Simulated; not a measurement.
# LaN3F: one candidate of a structure search, part 3 of 3

Where does this trial cell of LaN3F go when cell and atoms are let free?

DFT PBE, scalar-relativistic, plane waves, PAW. Earlier steps stand in the parts before.

### Step 4. Another rough relaxation

The end of the coarse run is made exact in the group found at a tolerance of 0.06 Å and reduced to its primitive cell.

Input file input.yaml:

```yaml
crystal:
  lattice:
    - [3.4903921129, 0.0, 0.0]
    - [0.0, 3.4903921129, 0.0]
    - [0.0, 0.0, 5.4468984651]
  atoms:
    - { symbol: La, position: [0.5, 0.5, 0.1697140502] }
    - { symbol: "N", position: [0.0, 0.5, 0.492887173] }
    - { symbol: "N", position: [0.0, 0.0, 0.5416899949] }
    - { symbol: "N", position: [0.5, 0.0, 0.492887173] }
    - { symbol: F, position: [0.0, 0.0, 0.0391005689] }
basis:
  ecutwfc: 420
kpoints:
  mp_grid: { grid: [6, 6, 4] }
hamiltonian:
  xc: pbe
scf:
  occupations: { method: gaussian, width: 0.1 }
  lower_state_search: "off"
output:
  forces: true
  stress: true
  eigenvalues: true
relax:
  adjacent_minimum: "off"
  f_tol: 0.04
  max_steps: 70
  cell: { stress_tol: 0.4 }
```

Run with:

```bash
$ dft run input.yaml --threads 1 --pin off --max-ram 2560MiB --backend cpu --events-out ev --progress --plain --runs-dir out
```

The program printed, cut to the lines that bear on the results:

```text
[...]
relax step   5: F+E_penalty+E_count = -8206.35517070 eV  Δ(F+E_penalty+E_count) = -1.700e-3 eV  max|allowed force component| = 3.607e-2 eV/Å  Δτ_max = 0.0000 Å  P = -0.243 GPa  Ω = 66.692 Å³  stress off target by 2.82e-1 GPa  SCF on the basis re-selected at this cell (its energy is not [...]
SCF converged after 5 iterations
Free energy (F): -8206.355171 eV
[...]
E sigma→0 (E₀):  -8206.349397 eV
[...]
    - [-1.0364551592257629e-32, 0.0, 5.357525181602516]
  atoms:
    - { symbol: La, position: [0.49999999999999994, 0.49999999999999994, 0.17624269656644748] }
    - { symbol: N, position: [3.752106696961361e-34, 0.49999999999999994, 0.5017428024552096] }
    - { symbol: N, position: [3.7521066969613575e-34, 4.118046071574423e-84, 0.5227350620605111] }
    - { symbol: N, position: [0.49999999999999994, -2.0045735325691467e-51, 0.5017428024552096] }
    - { symbol: F, position: [-1.2139168725463223e-34, 0.0, 0.03381559646262228] }
```

Run time: 28 s. Hardware: 1 thread of Intel Xeon at 2.70GHz, shared host; peak memory 0.41 GiB.

### Step 5. Full relaxation

The end of the coarse run is made exact in the group found at a tolerance of 0.06 Å and reduced to its primitive cell.

Input file input.yaml:

```yaml
crystal:
  lattice:
    - [3.5282193613, 0.0, 0.0]
    - [0.0, 3.5282193613, 0.0]
    - [0.0, 0.0, 5.3575251816]
  atoms:
    - { symbol: La, position: [0.5, 0.5, 0.1762426966] }
    - { symbol: "N", position: [0.0, 0.5, 0.5017428025] }
    - { symbol: "N", position: [0.0, 0.0, 0.5227350621] }
    - { symbol: "N", position: [0.5, 0.0, 0.5017428025] }
    - { symbol: F, position: [0.0, 0.0, 0.0338155965] }
basis:
  ecutwfc: 420
kpoints:
  mp_grid: { grid: [10, 10, 8] }
hamiltonian:
  xc: pbe
scf:
  occupations: { method: gaussian, width: 0.1 }
output:
  forces: true
  stress: true
  eigenvalues: true
relax:
  adjacent_minimum: "off"
  f_tol: 0.01
  max_steps: 80
  cell: { stress_tol: 0.05 }
```

Run with:

```bash
$ dft run input.yaml --threads 1 --pin off --max-ram 2560MiB --backend cpu --events-out ev --progress --plain --runs-dir out
```

The program printed:

```text
Warning: RAYON_NUM_THREADS=1 ignored (pool sized by the plan → 1); use --threads N
Engine: dft, x86_64-unknown-linux-gnu
Pseudopotentials: kind: paw
Pseudopotential: La, paw, valence charge 11, recommended cutoff 420 eV (normal), La.paw
Pseudopotential: N, paw, valence charge 5, recommended cutoff 420 eV (normal), N.paw
Pseudopotential: F, paw, valence charge 7, recommended cutoff 420 eV (normal), F.paw
Functional definition: PBE
  parameter kappa = 0.804
  parameter beta = 0.06672455060314922
  exchange = pbe_x(kappa = kappa, mu = beta*pi^2/3)
  correlation = pbe_c(beta = beta)
Crystal: 5 atoms, lattice volume = 66.692 Å³
Basis set: ecut = 420 eV, 1293 PW (Γ), exchange–correlation on 48×48×72 points (8 copies of the dense FFT grid, shifted against one another)
Bands: 22, of which v1, the nominal top of the filled ones, is band 17 counted from 1 (16 counted from 0)
Symmetry: 8 space group operations
Space group: P4mm (ITA 99), of the structure as read, at distance tolerance 4.1e-5 Å
k-points: 105 of 800 (time reversal used)
Non-local potential: La, projectors of the file, l = 0: 3, l = 1: 2, l = 2: 2, l = 3: 3
Non-local potential: N, projectors of the file, l = 0: 2, l = 1: 2, l = 2: 1
Non-local potential: F, projectors of the file, l = 0: 2, l = 1: 2, l = 2: 1
PAW form: soft (Blöchl's): semilocal exchange-correlation on the pseudo side does not see the compensation charge
PAW one-centre angular grid: La, 590 points (default); XC on 64 Gauss nodes
PAW one-centre angular grid: N, 110 points (default); XC on 64 Gauss nodes
PAW one-centre angular grid: F, 110 points (default); XC on 64 Gauss nodes
Initial density: superposition of atomic densities (neutral atoms: chi_scale 0, normalization atom), corrected by the library's trained network
Initial wavefunctions: pseudopotential atomic-orbital guess
Functional: x = pbe(κ = 0.804, μ = 0.2195149727645171), c = pbe(β = 0.06672455060314922)
SCF iter   1: F=—  HF=-8206.276570 eV  |F-HF|=—  |Δ(HF+E_count)|=         —  Δρ=1.79e-2  dr2=1.86e-1  ethr=1.77e-3  ⟨swp⟩=4.0  Hψ=10117  notcnv=0
preconditioner: auto → LDOS  [metal: Δε(μ)=0.029 eV  Ē_g=11.539 eV  σ=0.100 eV  W_gap=0.16  n_scr=16 (ndim 8)  ℏωp=25.3 eV  f_vac=0.077  D(μ)=2.23/eV (n_scr^D=16)  β→1.0]
SCF iter   2: F=—  HF=-8206.247257 eV  |F-HF|=—  |Δ(HF+E_count)|=   2.93e-2  Δρ=6.37e-3  dr2=1.63e-2  ethr=5.64e-4  ⟨swp⟩=2.0  Hψ=4319  notcnv=0  defer=109
SCF iter   3: F=—  HF=-8206.246375 eV  |F-HF|=—  |Δ(HF+E_count)|=   8.82e-4  Δρ=3.18e-3  dr2=4.15e-3  ethr=4.94e-5  ⟨swp⟩=2.0  Hψ=3782  notcnv=0  defer=109
SCF iter   4: F=—  HF=-8206.245498 eV  |F-HF|=—  |Δ(HF+E_count)|=   8.77e-4  Δρ=1.09e-3  dr2=7.87e-4  ethr=1.26e-5  ⟨swp⟩=2.0  Hψ=3307  notcnv=0  defer=109
SCF iter   5: F=—  HF=-8206.245401 eV  |F-HF|=—  |Δ(HF+E_count)|=   9.67e-5  Δρ=2.11e-4  dr2=2.10e-5  ethr=2.38e-6  ⟨swp⟩=2.2  Hψ=3390  notcnv=0  defer=109
SCF iter   6: F=—  HF=-8206.245231 eV  |F-HF|=—  |Δ(HF+E_count)|=   1.70e-4  Δρ=6.94e-5  dr2=1.79e-6  ethr=6.36e-8  ⟨swp⟩=2.0  Hψ=3802  notcnv=0  defer=51
SCF iter   7: F=—  HF=-8206.245232 eV  |F-HF|=—  |Δ(HF+E_count)|=   8.24e-7  Δρ=1.95e-5  dr2=2.12e-7  ethr=5.42e-9  ⟨swp⟩=2.0  Hψ=3770  notcnv=0  defer=48
SCF iter   8: F=-8206.245232 eV  HF=-8206.245232 eV  |F-HF|=9.09e-11  |Δ(HF+E_count)|=   9.22e-8  Δρ=4.21e-6  dr2=7.19e-9  ethr=3.03e-10  ⟨swp⟩=8.9  Hψ=9850  notcnv=0
SCF 1 converged in 8 iterations: F = -8206.245232 eV  dr2 = 7.19e-9
relax step   1: F+E_penalty+E_count = -8206.24523217 eV  Δ(F+E_penalty+E_count) = +0.000e0 eV  max|allowed force component| = 3.324e-2 eV/Å  Δτ_max = 0.0000 Å  P = -0.277 GPa  Ω = 66.692 Å³  (8 SCF iters, dr2 threshold 1.00e-7 eV, accepted)
Crystal: 5 atoms, lattice volume = 66.425 Å³
Initial density: handed on by an earlier stage of this run
Initial wavefunctions: those handed on with the density
iter 1 solved again at ethr=3.79e-6 eV; its pass at ethr=3.10e-3 eV (dr2=1.25e-3 eV) is discarded
SCF iter   1: F=—  HF=-8206.246913 eV  |F-HF|=—  |Δ(HF+E_count)|=         —  Δρ=1.62e-3  dr2=1.27e-3  ethr=3.79e-6  ⟨swp⟩=2.1  Hψ=14730  notcnv=0
preconditioner: auto → LDOS  [metal: Δε(μ)=0.080 eV  Ē_g=11.573 eV  σ=0.100 eV  W_gap=0.41  n_scr=16 (ndim 8)  ℏωp=25.4 eV  f_vac=0.070  D(μ)=2.42/eV (n_scr^D=20)  β→1.0]
SCF iter   2: F=—  HF=-8206.246663 eV  |F-HF|=—  |Δ(HF+E_count)|=   2.50e-4  Δρ=9.39e-4  dr2=5.59e-4  ethr=3.79e-6  ⟨swp⟩=2.0  Hψ=3940  notcnv=0
SCF iter   3: F=—  HF=-8206.246482 eV  |F-HF|=—  |Δ(HF+E_count)|=   1.81e-4  Δρ=1.54e-4  dr2=1.50e-5  ethr=1.69e-6  ⟨swp⟩=2.0  Hψ=3735  notcnv=0
SCF iter   4: F=—  HF=-8206.246293 eV  |F-HF|=—  |Δ(HF+E_count)|=   1.89e-4  Δρ=4.59e-5  dr2=7.81e-7  ethr=4.53e-8  ⟨swp⟩=2.0  Hψ=3859  notcnv=0
SCF iter   5: F=-8206.246293 eV  HF=-8206.246293 eV  |F-HF|=1.27e-7  |Δ(HF+E_count)|=   2.69e-7  Δρ=2.00e-5  dr2=1.79e-7  ethr=6.24e-10  ⟨swp⟩=6.6  Hψ=11906  notcnv=0
SCF 2 converged in 5 iterations: F = -8206.246293 eV  dr2 = 1.79e-7
relax step   2: F+E_penalty+E_count = -8206.24629331 eV  Δ(F+E_penalty+E_count) = -1.061e-3 eV  max|allowed force component| = 6.253e-2 eV/Å  Δτ_max = 0.0129 Å  P = +0.134 GPa  Ω = 66.425 Å³  energy of the carried Pulay correction = +9.673e-4 eV  (5 SCF iters, dr2 threshold 2.06e-7 eV, accepted)
Crystal: 5 atoms, lattice volume = 66.401 Å³
iter 1 solved again at ethr=1.19e-6 eV; its pass at ethr=3.10e-3 eV (dr2=3.93e-4 eV) is discarded
SCF iter   1: F=—  HF=-8206.247148 eV  |F-HF|=—  |Δ(HF+E_count)|=         —  Δρ=9.74e-4  dr2=3.94e-4  ethr=1.19e-6  ⟨swp⟩=1.0  Hψ=13478  notcnv=0
preconditioner: auto → LDOS  [metal: Δε(μ)=0.076 eV  Ē_g=11.573 eV  σ=0.100 eV  W_gap=0.40  n_scr=16 (ndim 8)  ℏωp=25.4 eV  f_vac=0.070  D(μ)=2.43/eV (n_scr^D=20)  β→1.0]
SCF iter   2: F=—  HF=-8206.247067 eV  |F-HF|=—  |Δ(HF+E_count)|=   8.13e-5  Δρ=6.43e-4  dr2=2.08e-4  ethr=1.19e-6  ⟨swp⟩=2.0  Hψ=3940  notcnv=0
SCF iter   3: F=—  HF=-8206.246835 eV  |F-HF|=—  |Δ(HF+E_count)|=   2.32e-4  Δρ=1.12e-4  dr2=4.57e-6  ethr=6.30e-7  ⟨swp⟩=2.0  Hψ=3859  notcnv=0
SCF iter   4: F=—  HF=-8206.246834 eV  |F-HF|=—  |Δ(HF+E_count)|=   9.06e-7  Δρ=2.84e-5  dr2=3.20e-7  ethr=1.39e-8  ⟨swp⟩=2.0  Hψ=3744  notcnv=0
SCF iter   5: F=-8206.246834 eV  HF=-8206.246834 eV  |F-HF|=5.68e-8  |Δ(HF+E_count)|=   4.59e-8  Δρ=1.25e-5  dr2=8.01e-8  ethr=7.41e-10  ⟨swp⟩=5.8  Hψ=10168  notcnv=0
SCF 3 converged in 5 iterations: F = -8206.246834 eV  dr2 = 8.01e-8
relax step   3: F+E_penalty+E_count = -8206.24683443 eV  Δ(F+E_penalty+E_count) = -5.411e-4 eV  max|allowed force component| = 2.579e-2 eV/Å  Δτ_max = 0.0079 Å  P = +0.018 GPa  Ω = 66.401 Å³  energy of the carried Pulay correction = +1.055e-3 eV  (5 SCF iters, dr2 threshold 2.44e-7 eV, accepted)
[... 10 lines left out ...]
relax step   4: F+E_penalty+E_count = -8206.24685081 eV  Δ(F+E_penalty+E_count) = -1.638e-5 eV  max|allowed force component| = 5.178e-2 eV/Å  Δτ_max = 0.0059 Å  P = -0.166 GPa  Ω = 66.390 Å³  energy of the carried Pulay correction = +1.095e-3 eV  (6 SCF iters, dr2 threshold 4.16e-8 eV, rejected (line search))
[... 13 lines left out ...]
relax step   5: F+E_penalty+E_count = -8206.24696422 eV  Δ(F+E_penalty+E_count) = -1.298e-4 eV  max|allowed force component| = 1.141e-2 eV/Å  Δτ_max = 0.0029 Å  P = -0.019 GPa  Ω = 66.384 Å³  energy of the carried Pulay correction = +1.115e-3 eV  (9 SCF iters, accepted)
[... 9 lines left out ...]
relax step   6: F+E_penalty+E_count = -8206.24719550 eV  Δ(F+E_penalty+E_count) = -2.313e-4 eV  max|allowed force component| = 1.255e-3 eV/Å  Δτ_max = 0.0029 Å  P = -0.008 GPa  Ω = 66.328 Å³  energy of the carried Pulay correction = +1.318e-3 eV  (5 SCF iters, dr2 threshold 8.14e-9 eV, accepted)
[... 10 lines left out ...]
relax step   7: F+E_penalty+E_count = -8206.24595556 eV  Δ(F+E_penalty+E_count) = +1.240e-3 eV  max|allowed force component| = 1.199e-3 eV/Å  Δτ_max = 0.0000 Å  P = -0.043 GPa  Ω = 66.328 Å³  stress off target by 5.39e-2 GPa  SCF on the basis re-selected at this cell (its energy is not comparable with the rows above)  (6 SCF iters)
[... 10 lines left out ...]
relax step   8: F+E_penalty+E_count = -8206.24611781 eV  Δ(F+E_penalty+E_count) = -1.623e-4 eV  max|allowed force component| = 8.370e-4 eV/Å  Δτ_max = 0.0008 Å  P = -0.002 GPa  Ω = 66.285 Å³  energy of the carried Pulay correction = +1.564e-4 eV  (5 SCF iters, dr2 threshold 7.25e-9 eV, accepted)
iter 1 solved again at ethr=9.74e-9 eV; its pass at ethr=3.10e-3 eV (dr2=3.21e-6 eV) is discarded
SCF iter   1: F=—  HF=-8206.246109 eV  |F-HF|=—  |Δ(HF+E_count)|=         —  Δρ=1.52e-5  dr2=7.10e-8  ethr=9.74e-9  ⟨swp⟩=4.1  Hψ=18009  notcnv=0
preconditioner: auto → LDOS  [metal: Δε(μ)=0.064 eV  Ē_g=11.577 eV  σ=0.100 eV  W_gap=0.34  n_scr=16 (ndim 8)  ℏωp=25.4 eV  f_vac=0.069  D(μ)=2.55/eV (n_scr^D=20)  β→1.0]
SCF iter   2: F=—  HF=-8206.245951 eV  |F-HF|=—  |Δ(HF+E_count)|=   1.57e-4  Δρ=1.97e-5  dr2=1.35e-7  ethr=2.15e-10  ⟨swp⟩=3.0  Hψ=4702  notcnv=0
SCF iter   3: F=—  HF=-8206.245951 eV  |F-HF|=—  |Δ(HF+E_count)|=   8.63e-9  Δρ=6.00e-6  dr2=1.08e-8  ethr=2.15e-10  ⟨swp⟩=2.0  Hψ=3614  notcnv=0
SCF iter   4: F=—  HF=-8206.245951 eV  |F-HF|=—  |Δ(HF+E_count)|=   9.18e-9  Δρ=4.18e-6  dr2=5.86e-9  ethr=3.28e-11  ⟨swp⟩=2.4  Hψ=3197  notcnv=0
SCF iter   5: F=—  HF=-8206.245951 eV  |F-HF|=—  |Δ(HF+E_count)|=   4.21e-9  Δρ=1.12e-6  dr2=4.64e-10  ethr=1.78e-11  ⟨swp⟩=2.1  Hψ=3299  notcnv=0
SCF iter   6: F=-8206.245951 eV  HF=-8206.245951 eV  |F-HF|=1.09e-11  |Δ(HF+E_count)|=  3.53e-10  Δρ=2.63e-7  dr2=3.37e-11  ethr=1.00e-12  ⟨swp⟩=3.1  Hψ=9939  notcnv=0
SCF 9 converged in 6 iterations: F = -8206.245951 eV  dr2 = 3.37e-11
relax step   9: F+E_penalty+E_count = -8206.24595148 eV  Δ(F+E_penalty+E_count) = +1.663e-4 eV  max|allowed force component| = 7.949e-4 eV/Å  Δτ_max = 0.0000 Å  P = -0.005 GPa  Ω = 66.285 Å³  stress off target by 8.00e-3 GPa  SCF on the basis re-selected at this cell (its energy is not comparable with the rows above)  (6 SCF iters)
basis re-selected at this cell: Δ(F+E_penalty+E_count) = +1.663e-4 eV, ΔP = -0.002 GPa vs the last step (what re-selecting the basis moved, of the pressure what is left beyond the Pulay correction that the steps carried, after the strain that the cell walked since its last selection, with what the two solves' SCF thresholds leave and, on support functions, any second-order correction that the steps lacked; it is no measure of the basis error at this ecutwfc). This SCF's stress stands 8.00e-3 GPa from its target on what of the cell is left free (relax.cell.stress_tol is 5.00e-2 GPa) and its largest allowed force component is 7.95e-4 eV/Å (relax.f_tol is 1.00e-2 eV/Å): within both
SCF converged after 6 iterations
Free energy (F): -8206.245951 eV
Harris-Foulkes:  -8206.245951 eV  (|F-HF|=1.09e-11)
Internal energy: -8206.233183 eV  (E = F + TS)
E sigma→0 (E₀):  -8206.239567 eV
Entropy (-TS):   -0.012768 eV (-2.554 meV/atom)
Fermi energy:    9.003152 eV
--- Per-component energies (eV) ---
  E_band       = -57.742690
  E_kinetic    = 770.825138
  E_local      = -1583.280245  (includes V_loc(G=0)·N_el)
  E_nonlocal   = 310.394003
  E_hartree    = 550.379551
  E_xc         = -395.821578
  E_vxc        = -474.122714  (∫ρ·V_xc dr)
  E_paw        = -5994.698296  (= ΣΔE_a)
  E_vpaw       = -182.320198  (= ΣTr[D̂ρ^β])
  E_aug_tail   = 0.002306  (compensation charges beyond the density's cutoff)
  E_ewald      = -1864.034063
  E_smearing   = -0.012768  (= −TS)
  E_closure    = -0.000000  (closes the sum)
  Σ components = -8206.245951   (vs F -8206.245951, Δ=0.00e0)
--- Forces (eV/Å), atoms counted from 1 ---
  atom   1  La     0.00000000    -0.00000000     0.00079396
  atom   2  N     -0.00000000     0.00000000    -0.00074265
  atom   3  N     -0.00000000    -0.00000000     0.00051420
  atom   4  N      0.00000000     0.00000000    -0.00074265
  atom   5  F      0.00000000    -0.00000000     0.00017237
  max |Σ_I F_I| component: 4.78e-6 eV/Å
--- Stress (GPa, compression-positive) ---
       -0.003028      -0.000000       0.000000
       -0.000000      -0.003028      -0.000000
        0.000000      -0.000000      -0.007999
  P = ⅓ Tr σ = -0.0047 GPa (-0.047 kbar)
--- Band table (eV; the first three rows and the last of 105) ---
  k-point 0: bands = ["-23.1665", "-14.9826", "-9.8260", "-6.4583", "-6.4583", "-6.1556", "-2.7754", "1.5165", "1.5165", "1.5558", "2.6561", "3.5285", "3.5285", "5.5066", "7.1751", "8.5858", "8.5858", "10.5532", "10.5953", "11.8839", "11.9656", "11.9656"]
  k-point 1: bands = ["-23.1663", "-14.9828", "-9.8364", "-6.4577", "-6.4577", "-6.1393", "-2.7746", "1.5115", "1.5115", "1.5517", "2.7424", "3.5309", "3.5309", "5.3588", "7.1490", "8.5808", "8.5808", "10.5514", "10.6351", "11.8869", "11.9670", "11.9670"]
  k-point 2: bands = ["-23.1658", "-14.9831", "-9.8614", "-6.4562", "-6.4562", "-6.1006", "-2.7728", "1.4993", "1.4993", "1.5503", "2.9760", "3.5366", "3.5366", "4.9769", "7.0876", "8.5693", "8.5693", "10.5373", "10.7280", "11.8954", "11.9705", "11.9705"]
  k-point 104: bands = ["-22.8186", "-15.0593", "-8.1017", "-8.1017", "-6.7955", "-6.6662", "-4.5823", "-4.5823", "3.5684", "3.5684", "3.6864", "5.4197", "6.3627", "7.1546", "7.1546", "9.6839", "10.2421", "10.7221", "10.7221", "11.6454", "11.6454", "11.7369"]
--- Relaxed structure (7 steps of the walk, 6 accepted, 2 SCFs on fresh bases) ---
  F+E_penalty+E_count = -8206.24595148 eV   max|allowed force component| = 7.949e-4 eV/Å   (the final SCF, on the basis selected at the relaxed cell)
  cell:  # Å, volume = 66.2853 Å³
    - [3.524211965837032, 1.9269426025417747e-33, -2.966157186653663e-18]
    - [1.9269426025417747e-33, 3.524211965837032, 1.5436485848622697e-32]
    - [-4.5040458635841595e-18, 2.3439971606225805e-32, 5.336950906908675]
  atoms:
    - { symbol: La, position: [0.5000000000000001, 0.5000000000000001, 0.1740889299927843] }
    - { symbol: N, position: [-1.2775614970505765e-19, 0.5000000000000001, 0.5013097656110767] }
    - { symbol: N, position: [6.516451944395908e-19, -8.51548729140547e-34, 0.5249438513311517] }
    - { symbol: N, position: [0.5000000000000001, -9.607216431329248e-34, 0.5013097656110767] }
    - { symbol: F, position: [2.3927932074120945e-19, 1.4410824646993875e-33, 0.03462664765391053] }
```

Run time: 2.5 min. Hardware: 1 thread of Intel Xeon at 2.70GHz, shared host; peak memory 0.5 GiB.

The steps of the relaxation:

| step | E - E(step 1) (eV/cell) | largest force component (eV/Å) | pressure (GPa) | volume (Å³) |
| --- | --- | --- | --- | --- |
| 1 | 0.0000 | 0.0332 | -0.28 | 66.69 |
| 2 | -0.0011 | 0.0625 | 0.13 | 66.42 |
| 3 | -0.0016 | 0.0258 | 0.02 | 66.40 |
| 4 | -0.0016 | 0.0518 | -0.17 | 66.39 |
| 5 | -0.0017 | 0.0114 | -0.02 | 66.38 |
| 6 | -0.0020 | 0.0013 | -0.01 | 66.33 |
| 7 | -0.0007 | 0.0012 | -0.04 | 66.33 |
| 8 | -0.0009 | 0.0008 | 0.00 | 66.29 |
| 9 | -0.0007 | 0.0008 | 0.00 | 66.29 |

Step 1 is the start. Steps 7, 9 each repeat the geometry before them on a plane-wave basis chosen anew, so the energy can jump there without any move. Step 4 was tried and not accepted.

|  | before | after | change |
| --- | --- | --- | --- |
| a (Å) | 3.528 | 3.524 | -0.1 % |
| b (Å) | 3.528 | 3.524 | -0.1 % |
| c (Å) | 5.358 | 5.337 | -0.4 % |
| volume (Å³/atom) | 13.34 | 13.26 | -0.6 % |
| shortest distance (Å) | 1.768 | 1.767 | -0.1 % |
| space group (0.01 Å) | P4mm | P4mm | same |

The run keeps the 8 symmetry operations of the start, so it could not have lowered the symmetry.

### Step 6. Changed: xc rpbe, occupations.method tetrahedron_uncorrected, ecutwfc left out, width left out

Input file input.yaml:

```yaml
crystal:
  lattice:
    - [3.5242119658, 0.0, 0.0]
    - [0.0, 3.5242119658, 0.0]
    - [0.0, 0.0, 5.3369509069]
  atoms:
    - { symbol: La, position: [0.5, 0.5, 0.17408893] }
    - { symbol: "N", position: [0.0, 0.5, 0.5013097656] }
    - { symbol: "N", position: [0.0, 0.0, 0.5249438513] }
    - { symbol: "N", position: [0.5, 0.0, 0.5013097656] }
    - { symbol: F, position: [0.0, 0.0, 0.0346266477] }
kpoints:
  mp_grid: { grid: [10, 10, 8] }
hamiltonian:
  xc: rpbe
scf:
  occupations: { method: tetrahedron_uncorrected }
output:
  forces: true
  eigenvalues: true
  stress: true
```

Run with:

```bash
$ dft run input.yaml --threads 1 --pin off --max-ram 2560MiB --backend cpu --events-out ev --progress --plain --runs-dir out
```

The program printed, cut to the lines that bear on the results:

```text
Warning: RAYON_NUM_THREADS=1 ignored (pool sized by the plan → 1); use --threads N
[...]
Pseudopotentials: kind: paw
Pseudopotential: La, paw, valence charge 11, recommended cutoff 420 eV (normal), La.paw
Pseudopotential: N, paw, valence charge 5, recommended cutoff 420 eV (normal), N.paw
Pseudopotential: F, paw, valence charge 7, recommended cutoff 420 eV (normal), F.paw
Functional definition: RPBE
[...]
Crystal: 5 atoms, lattice volume = 66.285 Å³
[...]
  atom   2  N     -0.00000000    -0.00000000    -0.04918192
  atom   3  N      0.00000000     0.00000000     0.15315892
  atom   4  N     -0.00000000     0.00000000    -0.04918192
  atom   5  F     -0.00000000     0.00000000    -0.09691308
[...]
--- Stress (GPa, compression-positive) ---
        3.441968      -0.000000       0.000000
       -0.000000       3.441968       0.000000
        0.000000       0.000000       2.686119
  P = ⅓ Tr σ = 3.1900 GPa (31.900 kbar)
--- Band table (eV; the first three rows and the last of 105) ---
[... band rows left out ...]
[...]
```

Wall time 19 s (1 thread of Intel Xeon at 2.70GHz, shared host); peak memory 0.47 GiB.

```
    run     ending   energy change  pressure (GPa)  gap (eV)  force (eV/Å)  cycles     time
 step 5  converged               -             0.0      0.00          0.00       -  2.5 min
variant  converged  not comparable             3.2      0.00          0.15      10     19 s
```

A change of functional puts the total energy on another scale; the pressure goes from 0.0 to 3.2 GPa and the largest force goes from 0.00 to 0.15 eV/Å. The smearing changed too.

### Step 7. Results

This closing draws on all 3 parts. Changes of volume or cell count from the first structure of part 1.

```
                                                              quantity                                                                      value
                                symmetry at the end (tolerance 0.05 Å)                                                  space group P4mm (No. 99)
                                                     conventional cell  a = 3.524 Å, b = 3.524 Å, c = 5.337 Å, α = 90.00°, β = 90.00°, γ = 90.00°
                                                                volume                                                              13.26 Å³/atom
energy over the elements (uncorrected; H, N, O, F and Cl as molecules)                                                              +0.30 eV/atom
                                                       gap on the mesh                                                               none (metal)
```

What this shows: The space group P4mm (No. 99) is kept, and the volume per atom grows by 1.8 % from the first guess. With a positive formation energy it can't be a ground state. No finished test with a distortion of lower symmetry is shown, so the end may be a saddle point. The runs treat La without spin-orbit coupling. The final runs have no spin polarisation, so no magnetic state was tried and one may lie lower.
